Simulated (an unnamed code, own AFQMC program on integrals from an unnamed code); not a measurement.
# GeHCl₂ (doublet): AFQMC on the coupled-cluster ladder as a fragment species, def2-SVP

Aim: compute GeHCl₂ (doublet) with auxiliary-field quantum Monte Carlo on the same integrals as coupled cluster, and set the energies side by side.

Program: unnamed code, Gaussian basis, and an in-house AFQMC program on its integrals; all values are calculated. Level of theory: def2-SVP, frozen cores. These are calculated values, not measurements.

Plan: PBE (unrestricted); r2SCAN (unrestricted); CCSD(T) on UHF; PBE0 (unrestricted); B3LYP (unrestricted); wB97M-V (unrestricted); B2PLYP (unrestricted); CCSDT(Q) on UHF; CCSD(T) on UHF; CCSD(T) on UHF; PBE (unrestricted); r2SCAN (unrestricted); PBE0 (unrestricted); B3LYP (unrestricted); wB97M-V (unrestricted); B2PLYP (unrestricted); Phaseless AFQMC, CISD trial on UHF.

1 further run of the same task is left out (it didn't finish).

**1. The geometry**

The geometry is a PBE0/def2-SVP stationary point (not a proven minimum). No spin-orbit coupling is included. The filled d shell of Ge may be among the frozen orbitals whatever the setting's name suggests; the logs give the count.

4 atoms, charge 0, spin multiplicity 2.

Atoms are counted from 1 here; the program's logs count them from 0.

Bond lengths: Ge1–Cl2 2.164 Å, Ge1–Cl3 2.164 Å, Ge1–H4 1.558 Å. Angles: Cl2–Ge1–Cl3 108.3°, Cl2–Ge1–H4 107.2°, Cl3–Ge1–H4 107.2°.

**2. PBE (unrestricted)**

File in.yaml:

```yaml
crystal:
  periodic: [false, false, false]
  atoms:
    - {symbol: Ge, position_ang: [-0.201811, -1.207606, -0.609789]}
    - {symbol: Cl, position_ang: [0.494918, -2.785515, -1.916641]}
    - {symbol: Cl, position_ang: [-2.206361, -0.660254, -1.214003]}
    - {symbol: H, position_ang: [-0.301545, -1.808924, 0.824433]}
basis:
  gaussian: {orbitals: def2-SVP}
magnetization: {spin_polarized: true, initial_magnetization: 1}
hamiltonian: {xc: {name: PBE}}
output: {orbitals: {seedname: orbitals}}
```

Started as:

```console
$ dft run in.yaml --threads 1 --pin off --events-out ev --progress --plain --max-ram 5632MiB --backend cpu
```

Standard output:

```text
Functional definition: PBE
  name "PBE"
  cite "Perdew, Burke & Ernzerhof, Phys. Rev. Lett. 77, 3865 (1996) doi:10.1103/PhysRevLett.77.3865"
  parent pbe
  parameter kappa = 0.804
  parameter beta = 0.06672455060314922
  exchange = pbe_x(kappa = kappa, mu = beta*pi^2/3)
  correlation = pbe_c(beta = beta)
799 factors; their error is unknown
mean field evaluation 1: about -81546.4560 eV, gradient 1.6e1 eV
mean field evaluation 2: about -81545.4613 eV, gradient 2.3e1 eV
mean field evaluation 4: about -81547.2664 eV, gradient 7.7e-1 eV
mean field evaluation 8: about -81547.2163 eV, gradient 2.0e-2 eV
mean field -81547.21628683 eV, -2996.8049238526 hartree, gradient 5.0e-5 eV, S^2 0.751686; 0 other end points of the search recorded, 0 dependent functions left out
reference -81547.21631385 eV, -2996.8049248457 hartree; 34, 33 occupied and 39, 40 virtual orbitals, 799 factors
Total energy: -81547.21631385 eV, -2996.8049248457 hartree
```

Wall time 1.5 s (1 thread of AMD EPYC 7R13 (Zen 3), shared host); peak memory 1.9 GiB.

From the report: ⟨S²⟩ of the determinant 0.752 (pure doublet: 0.75).

**3. r2SCAN (unrestricted)**

in.yaml, as its differences from that of step 2:

```diff
@@ -10,3 +10,2 @@
 magnetization: {spin_polarized: true, initial_magnetization: 1}
-hamiltonian: {xc: {name: PBE}}
-output: {orbitals: {seedname: orbitals}}
+hamiltonian: {xc: {name: r2SCAN}}
```

Same command.

Standard output:

```text
Functional definition: r2SCAN
  name "r2SCAN"
  cite "Furness, Kaplan, Ning, Perdew & Sun, J. Phys. Chem. Lett. 11, 8208 (2020) doi:10.1021/acs.jpclett.0c02405"
  cite "Furness, Kaplan, Ning, Perdew & Sun, J. Phys. Chem. Lett. 11, 9248 (2020) doi:10.1021/acs.jpclett.0c03077"
  parent r2scan
  parameter k0 = 0.174
  parameter k1 = 0.065
  parameter a1 = 4.9479
  exchange = r2scan_x(k0 = k0, k1 = k1, a1 = a1)
  correlation = r2scan_c
799 factors; their error is unknown
mean field evaluation 1: about -81563.9661 eV, gradient 1.3e1 eV
mean field evaluation 2: about -81563.5315 eV, gradient 1.7e1 eV
mean field evaluation 4: about -81564.5398 eV, gradient 5.7e-1 eV
mean field evaluation 8: about -81564.4833 eV, gradient 2.2e-2 eV
mean field -81564.48327736 eV, -2997.4394740504 hartree, gradient 5.3e-5 eV, S^2 0.753381; 0 other end points of the search recorded, 0 dependent functions left out
reference -81564.48328521 eV, -2997.4394743389 hartree; 34, 33 occupied and 39, 40 virtual orbitals, 799 factors
Total energy: -81564.48328521 eV, -2997.4394743389 hartree
```

It took 4.2 s on 1 thread of AMD EPYC 7R13 (Zen 3), shared host; peak memory 1.9 GiB.

From the report: ⟨S²⟩ of the determinant 0.753 (pure doublet: 0.75).

**4. CCSD(T) on UHF**

in.yaml, as its differences from that of step 3:

```diff
@@ -10,2 +10,2 @@
 magnetization: {spin_polarized: true, initial_magnetization: 1}
-hamiltonian: {xc: {name: r2SCAN}}
+correlation: {method: ccsd_t, electrons: outside_noble_gas, hamiltonian_folder: ham}
```

Started as:

```console
$ dft run in.yaml --threads 1 --pin off --events-out ev --progress --plain --max-ram 16896MiB --backend cuda --devices 0, --max-vram 18GiB
```

Standard output, cut to the lines that bear on the results:

```text
Functional definition: HF
  name "HF"
  cite "Fock, Z. Phys. 61, 126 (1930) doi:10.1007/BF01340294"
  parent pbe
[...]
683 factors; integrals over basis functions are off by at most 1.5e-3 eV
[...]
mean field -81483.18543897 eV, -2994.4518335953 hartree, gradient 6.5e-6 eV, S^2 0.756658; 0 other end points of the search recorded, 0 dependent functions left out
24 core orbitals not correlated: weight in the atoms' cores, before any rotation towards them, 0.999 or more for the frozen orbitals, at most 0.001 for the correlated occupied ones
reference -81483.18543897 eV, -2994.4518335953 hartree; 10, 9 occupied and 39, 40 virtual orbitals, 683 factors
second order -9.22268919 eV of doubles, -0.00000000 eV of singles
cycle   1  -9.89756078 eV  change   -6.7e-1 eV  update   6.9e-2
[...]
cycle  10  -10.17308049 eV  change    4.9e-6 eV  update   1.5e-5
perturbative correction -0.23927548 eV, -0.0087932117 hartree
Total energy: -81493.59779494 eV, -2994.8344806194 hartree
```

It took 6.5 s on 1 × NVIDIA H100 80GB HBM3 with 1 thread of AMD EPYC 7R13 (Zen 3), shared host; peak host memory 1.9 GiB.

From the report: ⟨S²⟩ of the determinant 0.757 (pure doublet: 0.75); correlation -10.4124 eV; T1 0.013; largest double amplitude 0.02.

This run also writes the integrals to the folder ham.

**5. PBE0 (unrestricted)**

in.yaml, as its differences from that of step 4:

```diff
@@ -10,2 +10,3 @@
 magnetization: {spin_polarized: true, initial_magnetization: 1}
-correlation: {method: ccsd_t, electrons: outside_noble_gas, hamiltonian_folder: ham}
+hamiltonian: {xc: {name: PBE0}}
+output: {orbitals: {seedname: orbitals}}
```

Started as:

```console
$ dft run in.yaml --threads 1 --pin off --events-out ev --progress --plain --max-ram 5632MiB --backend cpu
```

Standard output:

```text
Functional definition: PBE0
  name "PBE0"
  cite "Adamo & Barone, J. Chem. Phys. 110, 6158 (1999) doi:10.1063/1.478522"
  cite "Perdew, Burke & Ernzerhof, Phys. Rev. Lett. 77, 3865 (1996) doi:10.1103/PhysRevLett.77.3865"
  parent pbe
  parameter a = 0.25
  parameter kappa = 0.804
  parameter beta = 0.06672455060314922
  exchange = (1 - a)*pbe_x(kappa = kappa, mu = beta*pi^2/3) + a*exact_x
  correlation = pbe_c(beta = beta)
683 factors; integrals over basis functions are off by at most 1.5e-3 eV
mean field evaluation 1: about -81550.0365 eV, gradient 1.3e1 eV
mean field evaluation 2: about -81549.6864 eV, gradient 1.6e1 eV
mean field evaluation 4: about -81550.7176 eV, gradient 3.1e-1 eV
mean field evaluation 8: about -81550.7495 eV, gradient 3.4e-2 eV
mean field evaluation 16: about -81550.7496 eV, gradient 2.8e-5 eV
mean field -81550.74956011 eV, -2996.9347692505 hartree, gradient 8.0e-6 eV, S^2 0.752749; 0 other end points of the search recorded, 0 dependent functions left out
reference -81550.74958038 eV, -2996.9347699954 hartree; 34, 33 occupied and 39, 40 virtual orbitals, 683 factors
Total energy: -81550.74958038 eV, -2996.9347699954 hartree
```

It took 2.6 s on 1 thread of AMD EPYC 7R13 (Zen 3), shared host; peak memory 1.9 GiB.

From the report: ⟨S²⟩ of the determinant 0.753 (pure doublet: 0.75).

**6. B3LYP (unrestricted)**

in.yaml, as its differences from that of step 5:

```diff
@@ -10,3 +10,2 @@
 magnetization: {spin_polarized: true, initial_magnetization: 1}
-hamiltonian: {xc: {name: PBE0}}
-output: {orbitals: {seedname: orbitals}}
+hamiltonian: {xc: {name: B3LYP}}
```

Launched as before.

Standard output, cut to the lines that bear on the results:

```text
Functional definition: B3LYP
  name "B3LYP"
  cite "Stephens, Devlin, Chabalowski & Frisch, J. Phys. Chem. 98, 11623 (1994) doi:10.1021/j100096a001"
  cite "Becke, Phys. Rev. A 38, 3098 (1988) doi:10.1103/PhysRevA.38.3098"
  cite "Lee, Yang & Parr, Phys. Rev. B 37, 785 (1988) doi:10.1103/PhysRevB.37.785"
  cite "Vosko, Wilk & Nusair, Can. J. Phys. 58, 1200 (1980) doi:10.1139/p80-159"
[...]
683 factors; integrals over basis functions are off by at most 1.5e-3 eV
[...]
mean field -81568.01629625 eV, -2997.5693101000 hartree, gradient 4.5e-5 eV, S^2 0.752429; 0 other end points of the search recorded, 0 dependent functions left out
reference -81568.01649990 eV, -2997.5693175838 hartree; 34, 33 occupied and 39, 40 virtual orbitals, 683 factors
Total energy: -81568.01649990 eV, -2997.5693175838 hartree
```

Wall time 2.4 s (1 thread of AMD EPYC 7R13 (Zen 3), shared host); peak memory 1.9 GiB.

From the report: ⟨S²⟩ of the determinant 0.752 (pure doublet: 0.75).

**7. wB97M-V (unrestricted)**

in.yaml, as its differences from that of step 6:

```diff
@@ -10,2 +10,3 @@
 magnetization: {spin_polarized: true, initial_magnetization: 1}
-hamiltonian: {xc: {name: B3LYP}}
+hamiltonian: {xc: {name: wB97M-V}}
+output: {orbitals: {seedname: orbitals}}
```

Same command.

Standard output, cut to the lines that bear on the results:

```text
Functional definition: wB97M-V
  name "wB97M-V"
  cite "Mardirossian & Head-Gordon, J. Chem. Phys. 144, 214110 (2016) doi:10.1063/1.4952647"
  cite "Becke, J. Chem. Phys. 107, 8554 (1997) doi:10.1063/1.475007"
  cite "Vydrov & Van Voorhis, J. Chem. Phys. 133, 244103 (2010) doi:10.1063/1.3521275"
  # Of w^i u^j: cxij and so on, Table III.
[...]
  gx(w, u) = 1 - cx + cx01*u + cx10*w
  gss(w, u) = css00 + css04*u^4 + css10*w + css20*w^2 + css43*w^4*u^3
  gos(w, u) = cos00 + cos10*w + (cos20 + cos21*u)*w^2 + (cos60 + cos61*u)*w^6
[...]
      + integral(e_c_pw_mod_opposite_spin*gos(b97_w_opposite, b97_u_opposite)) + vv10(b, c)
683 factors; integrals over basis functions are off by at most 1.5e-3 eV
164 factors; integrals over basis functions are off by at most 9.0e-6 eV
[...]
mean field -81561.78348043 eV, -2997.3402583433 hartree, gradient 3.2e-5 eV, S^2 0.752634; 0 other end points of the search recorded, 0 dependent functions left out
reference -81561.78350987 eV, -2997.3402594252 hartree; 34, 33 occupied and 39, 40 virtual orbitals, 683 factors
Total energy: -81561.78350987 eV, -2997.3402594252 hartree
```

It took 9.5 s on 1 thread of AMD EPYC 7R13 (Zen 3), shared host; peak memory 1.9 GiB.

From the report: ⟨S²⟩ of the determinant 0.753 (pure doublet: 0.75).

**8. B2PLYP (unrestricted)**

in.yaml, as its differences from that of step 7:

```diff
@@ -10,3 +10,3 @@
 magnetization: {spin_polarized: true, initial_magnetization: 1}
-hamiltonian: {xc: {name: wB97M-V}}
-output: {orbitals: {seedname: orbitals}}
+hamiltonian: {xc: {name: B2PLYP}}
+correlation: {electrons: outside_noble_gas}
```

Launched as before.

Standard output, cut to the lines that bear on the results:

```text
Functional definition: B2PLYP
  name "B2PLYP"
  cite "Grimme, J. Chem. Phys. 124, 034108 (2006) doi:10.1063/1.2148954"
  cite "Becke, Phys. Rev. A 38, 3098 (1988) doi:10.1103/PhysRevA.38.3098"
  cite "Lee, Yang & Parr, Phys. Rev. B 37, 785 (1988) doi:10.1103/PhysRevB.37.785"
[...]
683 factors; integrals over basis functions are off by at most 1.5e-3 eV
[...]
mean field -81543.49242035 eV, -2996.6680742833 hartree, gradient 7.3e-6 eV, S^2 0.754665; 0 other end points of the search recorded, 0 dependent functions left out
24 core orbitals not correlated: weight in the atoms' cores, before any rotation towards them, 0.998 or more for the frozen orbitals, at most 0.001 for the correlated occupied ones
reference -81543.49254991 eV, -2996.6680790449 hartree; 10, 9 occupied and 39, 40 virtual orbitals, 683 factors
second order -11.41540300 eV of doubles, -0.00000000 eV of singles
Total energy: -81546.57470872 eV, -2996.7813462920 hartree
```

Run time: 2.5 s. Hardware: 1 thread of AMD EPYC 7R13 (Zen 3), shared host; peak memory 1.9 GiB.

From the report: ⟨S²⟩ of the determinant 0.755 (pure doublet: 0.75).

**9. CCSDT(Q) on UHF**

in.yaml, as its differences from that of step 8:

```diff
@@ -10,3 +10,2 @@
 magnetization: {spin_polarized: true, initial_magnetization: 1}
-hamiltonian: {xc: {name: B2PLYP}}
-correlation: {electrons: outside_noble_gas}
+correlation: {method: ccsdt_q, electrons: outside_noble_gas}
```

Started as:

```console
$ dft run in.yaml --threads 1 --pin off --events-out ev --progress --plain --max-ram 16896MiB --backend cuda --devices 0, --max-vram 18GiB
```

Standard output, cut to the lines that bear on the results:

```text
Functional definition: HF
  name "HF"
  cite "Fock, Z. Phys. 61, 126 (1930) doi:10.1007/BF01340294"
  parent pbe
[...]
1191 factors; integrals over basis functions are off by at most 1.6e-7 eV
[...]
mean field -81483.18571615 eV, -2994.4518437814 hartree, gradient 2.7e-6 eV, S^2 0.756658; 0 other end points of the search recorded, 0 dependent functions left out
24 core orbitals not correlated: weight in the atoms' cores, before any rotation towards them, 0.999 or more for the frozen orbitals, at most 0.001 for the correlated occupied ones
reference -81483.18571615 eV, -2994.4518437814 hartree; 10, 9 occupied and 39, 40 virtual orbitals, 1191 factors
second order -9.22270413 eV of doubles, -0.00000000 eV of singles
cycle   1  -9.89757112 eV  change   -6.7e-1 eV  update   8.2e-2
[...]
cycle  15  -10.43996574 eV  change   -1.5e-6 eV  update   2.2e-6
perturbative correction -0.01985999 eV, -0.0007298413 hartree
Total energy: -81493.64554188 eV, -2994.8362352872 hartree
```

Wall time 18 s (1 × NVIDIA H100 80GB HBM3 with 1 thread of AMD EPYC 7R13 (Zen 3), shared host); peak host memory 1.9 GiB.

From the report: ⟨S²⟩ of the determinant 0.757 (pure doublet: 0.75); correlation -10.4598 eV; T1 0.015; largest double amplitude 0.03.

**10. CCSD(T) on UHF**

in.yaml, as its differences from that of step 9:

```diff
@@ -8,4 +8,4 @@
 basis:
-  gaussian: {orbitals: def2-SVP}
+  gaussian: {orbitals: def2-TZVPP}
 magnetization: {spin_polarized: true, initial_magnetization: 1}
-correlation: {method: ccsdt_q, electrons: outside_noble_gas}
+correlation: {method: ccsd_t, electrons: outside_noble_gas}
```

The command is unchanged.

Standard output, cut to the lines that bear on the results:

```text
Functional definition: HF
  name "HF"
  cite "Fock, Z. Phys. 61, 126 (1930) doi:10.1007/BF01340294"
  parent pbe
[...]
900 factors; integrals over basis functions are off by at most 6.3e-4 eV
[...]
mean field -81499.10441578 eV, -2995.0368452029 hartree, gradient 3.8e-6 eV, S^2 0.758115; 0 other end points of the search recorded, 0 dependent functions left out
24 core orbitals not correlated: weight in the atoms' cores, before any rotation towards them, 0.999 or more for the frozen orbitals, at most 0.001 for the correlated occupied ones
reference -81499.10441578 eV, -2995.0368452029 hartree; 10, 9 occupied and 112, 113 virtual orbitals, 900 factors
second order -12.78583689 eV of doubles, -0.00000000 eV of singles
cycle   1  -13.54987851 eV  change   -7.6e-1 eV  update   7.4e-2
[...]
cycle  10  -13.91574059 eV  change    2.2e-5 eV  update   1.9e-5
perturbative correction -0.60055708 eV, -0.0220700658 hartree
Total energy: -81513.62071346 eV, -2995.5703093030 hartree
```

It took 6 s on 1 × NVIDIA H100 80GB HBM3 with 1 thread of AMD EPYC 7R13 (Zen 3), shared host; peak host memory 1.9 GiB.

From the report: ⟨S²⟩ of the determinant 0.758 (pure doublet: 0.75); correlation -14.5163 eV; T1 0.013; largest double amplitude 0.02.

**11. CCSD(T) on UHF**

in.yaml, as its differences from that of step 10:

```diff
@@ -8,3 +8,3 @@
 basis:
-  gaussian: {orbitals: def2-TZVPP}
+  gaussian: {orbitals: "def2-QZVPP.json"}
 magnetization: {spin_polarized: true, initial_magnetization: 1}
```

Launched as before.

Standard output, cut to the lines that bear on the results:

```text
Functional definition: HF
  name "HF"
  cite "Fock, Z. Phys. 61, 126 (1930) doi:10.1007/BF01340294"
  parent pbe
[...]
1624 factors; integrals over basis functions are off by at most 8.8e-4 eV
[...]
mean field -81500.94637474 eV, -2995.1045359462 hartree, gradient 3.0e-6 eV, S^2 0.758409; 0 other end points of the search recorded, 0 dependent functions left out
24 core orbitals not correlated: weight in the atoms' cores, before any rotation towards them, 0.999 or more for the frozen orbitals, at most 0.001 for the correlated occupied ones
reference -81500.94637474 eV, -2995.1045359462 hartree; 10, 9 occupied and 225, 226 virtual orbitals, 1624 factors
second order -14.04881462 eV of doubles, -0.00000000 eV of singles
cycle   1  -14.71033196 eV  change   -6.6e-1 eV  update   7.4e-2
[...]
cycle  11  -15.08442002 eV  change   -1.2e-5 eV  update   1.1e-5
perturbative correction -0.71632593 eV, -0.0263244923 hartree
Total energy: -81516.74712069 eV, -2995.6852026498 hartree
```

Wall time 19 s (1 × NVIDIA H100 80GB HBM3 with 1 thread of AMD EPYC 7R13 (Zen 3), shared host); peak host memory 1.9 GiB.

From the report: ⟨S²⟩ of the determinant 0.758 (pure doublet: 0.75); correlation -15.8007 eV; T1 0.012; largest double amplitude 0.02.

**12. PBE (unrestricted)**

in.yaml, as its differences from that of step 11:

```diff
@@ -8,4 +8,5 @@
 basis:
-  gaussian: {orbitals: "def2-QZVPP.json"}
+  gaussian: {orbitals: def2-TZVP}
 magnetization: {spin_polarized: true, initial_magnetization: 1}
-correlation: {method: ccsd_t, electrons: outside_noble_gas}
+hamiltonian: {xc: {name: PBE}}
+output: {orbitals: {seedname: orbitals}}
```

Same command.

Standard output:

```text
Functional definition: PBE
  name "PBE"
  cite "Perdew, Burke & Ernzerhof, Phys. Rev. Lett. 77, 3865 (1996) doi:10.1103/PhysRevLett.77.3865"
  parent pbe
  parameter kappa = 0.804
  parameter beta = 0.06672455060314922
  exchange = pbe_x(kappa = kappa, mu = beta*pi^2/3)
  correlation = pbe_c(beta = beta)
914 factors; their error is unknown
mean field evaluation 1: about -81562.0069 eV, gradient 2.0e1 eV
mean field evaluation 2: about -81560.4261 eV, gradient 3.1e1 eV
mean field evaluation 4: about -81563.1713 eV, gradient 1.2e0 eV
mean field evaluation 8: about -81563.1710 eV, gradient 3.5e-2 eV
mean field evaluation 16: about -81563.1710 eV, gradient 4.7e-5 eV
mean field -81563.17097576 eV, -2997.3912478563 hartree, gradient 4.7e-5 eV, S^2 0.751958; 0 other end points of the search recorded, 0 dependent functions left out
reference -81563.17100906 eV, -2997.3912490801 hartree; 34, 33 occupied and 94, 95 virtual orbitals, 914 factors
Total energy: -81563.17100906 eV, -2997.3912490801 hartree
```

Wall time 3.3 s (1 × NVIDIA H100 80GB HBM3 with 1 thread of AMD EPYC 7R13 (Zen 3), shared host); peak host memory 1.9 GiB.

From the report: ⟨S²⟩ of the determinant 0.752 (pure doublet: 0.75).

**13. r2SCAN (unrestricted)**

in.yaml, as its differences from that of step 12:

```diff
@@ -10,3 +10,2 @@
 magnetization: {spin_polarized: true, initial_magnetization: 1}
-hamiltonian: {xc: {name: PBE}}
-output: {orbitals: {seedname: orbitals}}
+hamiltonian: {xc: {name: r2SCAN}}
```

The command is unchanged.

Standard output:

```text
Functional definition: r2SCAN
  name "r2SCAN"
  cite "Furness, Kaplan, Ning, Perdew & Sun, J. Phys. Chem. Lett. 11, 8208 (2020) doi:10.1021/acs.jpclett.0c02405"
  cite "Furness, Kaplan, Ning, Perdew & Sun, J. Phys. Chem. Lett. 11, 9248 (2020) doi:10.1021/acs.jpclett.0c03077"
  parent r2scan
  parameter k0 = 0.174
  parameter k1 = 0.065
  parameter a1 = 4.9479
  exchange = r2scan_x(k0 = k0, k1 = k1, a1 = a1)
  correlation = r2scan_c
914 factors; their error is unknown
mean field evaluation 1: about -81579.2872 eV, gradient 1.6e1 eV
mean field evaluation 2: about -81578.6626 eV, gradient 2.2e1 eV
mean field evaluation 4: about -81580.1117 eV, gradient 9.0e-1 eV
mean field evaluation 8: about -81580.1038 eV, gradient 2.8e-2 eV
mean field evaluation 16: about -81580.1038 eV, gradient 9.0e-5 eV
mean field -81580.10382663 eV, -2998.0135186482 hartree, gradient 9.0e-5 eV, S^2 0.754120; 0 other end points of the search recorded, 0 dependent functions left out
reference -81580.10383642 eV, -2998.0135190079 hartree; 34, 33 occupied and 94, 95 virtual orbitals, 914 factors
Total energy: -81580.10383642 eV, -2998.0135190079 hartree
```

It took 3.8 s on 1 × NVIDIA H100 80GB HBM3 with 1 thread of AMD EPYC 7R13 (Zen 3), shared host; peak host memory 1.9 GiB.

From the report: ⟨S²⟩ of the determinant 0.754 (pure doublet: 0.75).

**14. PBE0 (unrestricted)**

in.yaml, as its differences from that of step 13:

```diff
@@ -10,2 +10,3 @@
 magnetization: {spin_polarized: true, initial_magnetization: 1}
-hamiltonian: {xc: {name: r2SCAN}}
+hamiltonian: {xc: {name: PBE0}}
+output: {orbitals: {seedname: orbitals}}
```

Launched as before.

Standard output:

```text
Functional definition: PBE0
  name "PBE0"
  cite "Adamo & Barone, J. Chem. Phys. 110, 6158 (1999) doi:10.1063/1.478522"
  cite "Perdew, Burke & Ernzerhof, Phys. Rev. Lett. 77, 3865 (1996) doi:10.1103/PhysRevLett.77.3865"
  parent pbe
  parameter a = 0.25
  parameter kappa = 0.804
  parameter beta = 0.06672455060314922
  exchange = (1 - a)*pbe_x(kappa = kappa, mu = beta*pi^2/3) + a*exact_x
  correlation = pbe_c(beta = beta)
981 factors; their error is unknown
mean field evaluation 1: about -81565.3701 eV, gradient 1.5e1 eV
mean field evaluation 2: about -81564.9061 eV, gradient 2.1e1 eV
mean field evaluation 4: about -81566.2398 eV, gradient 5.9e-1 eV
mean field evaluation 8: about -81566.5925 eV, gradient 1.2e-1 eV
mean field evaluation 16: about -81566.5925 eV, gradient 8.3e-5 eV
mean field -81566.59250838 eV, -2997.5169868608 hartree, gradient 8.3e-5 eV, S^2 0.753215; 0 other end points of the search recorded, 0 dependent functions left out
reference -81566.59253354 eV, -2997.5169877855 hartree; 34, 33 occupied and 94, 95 virtual orbitals, 981 factors
Total energy: -81566.59253354 eV, -2997.5169877855 hartree
```

Wall time 4.5 s (1 × NVIDIA H100 80GB HBM3 with 1 thread of AMD EPYC 7R13 (Zen 3), shared host); peak host memory 1.9 GiB.

From the report: ⟨S²⟩ of the determinant 0.753 (pure doublet: 0.75).

[end of part 1 of 2]
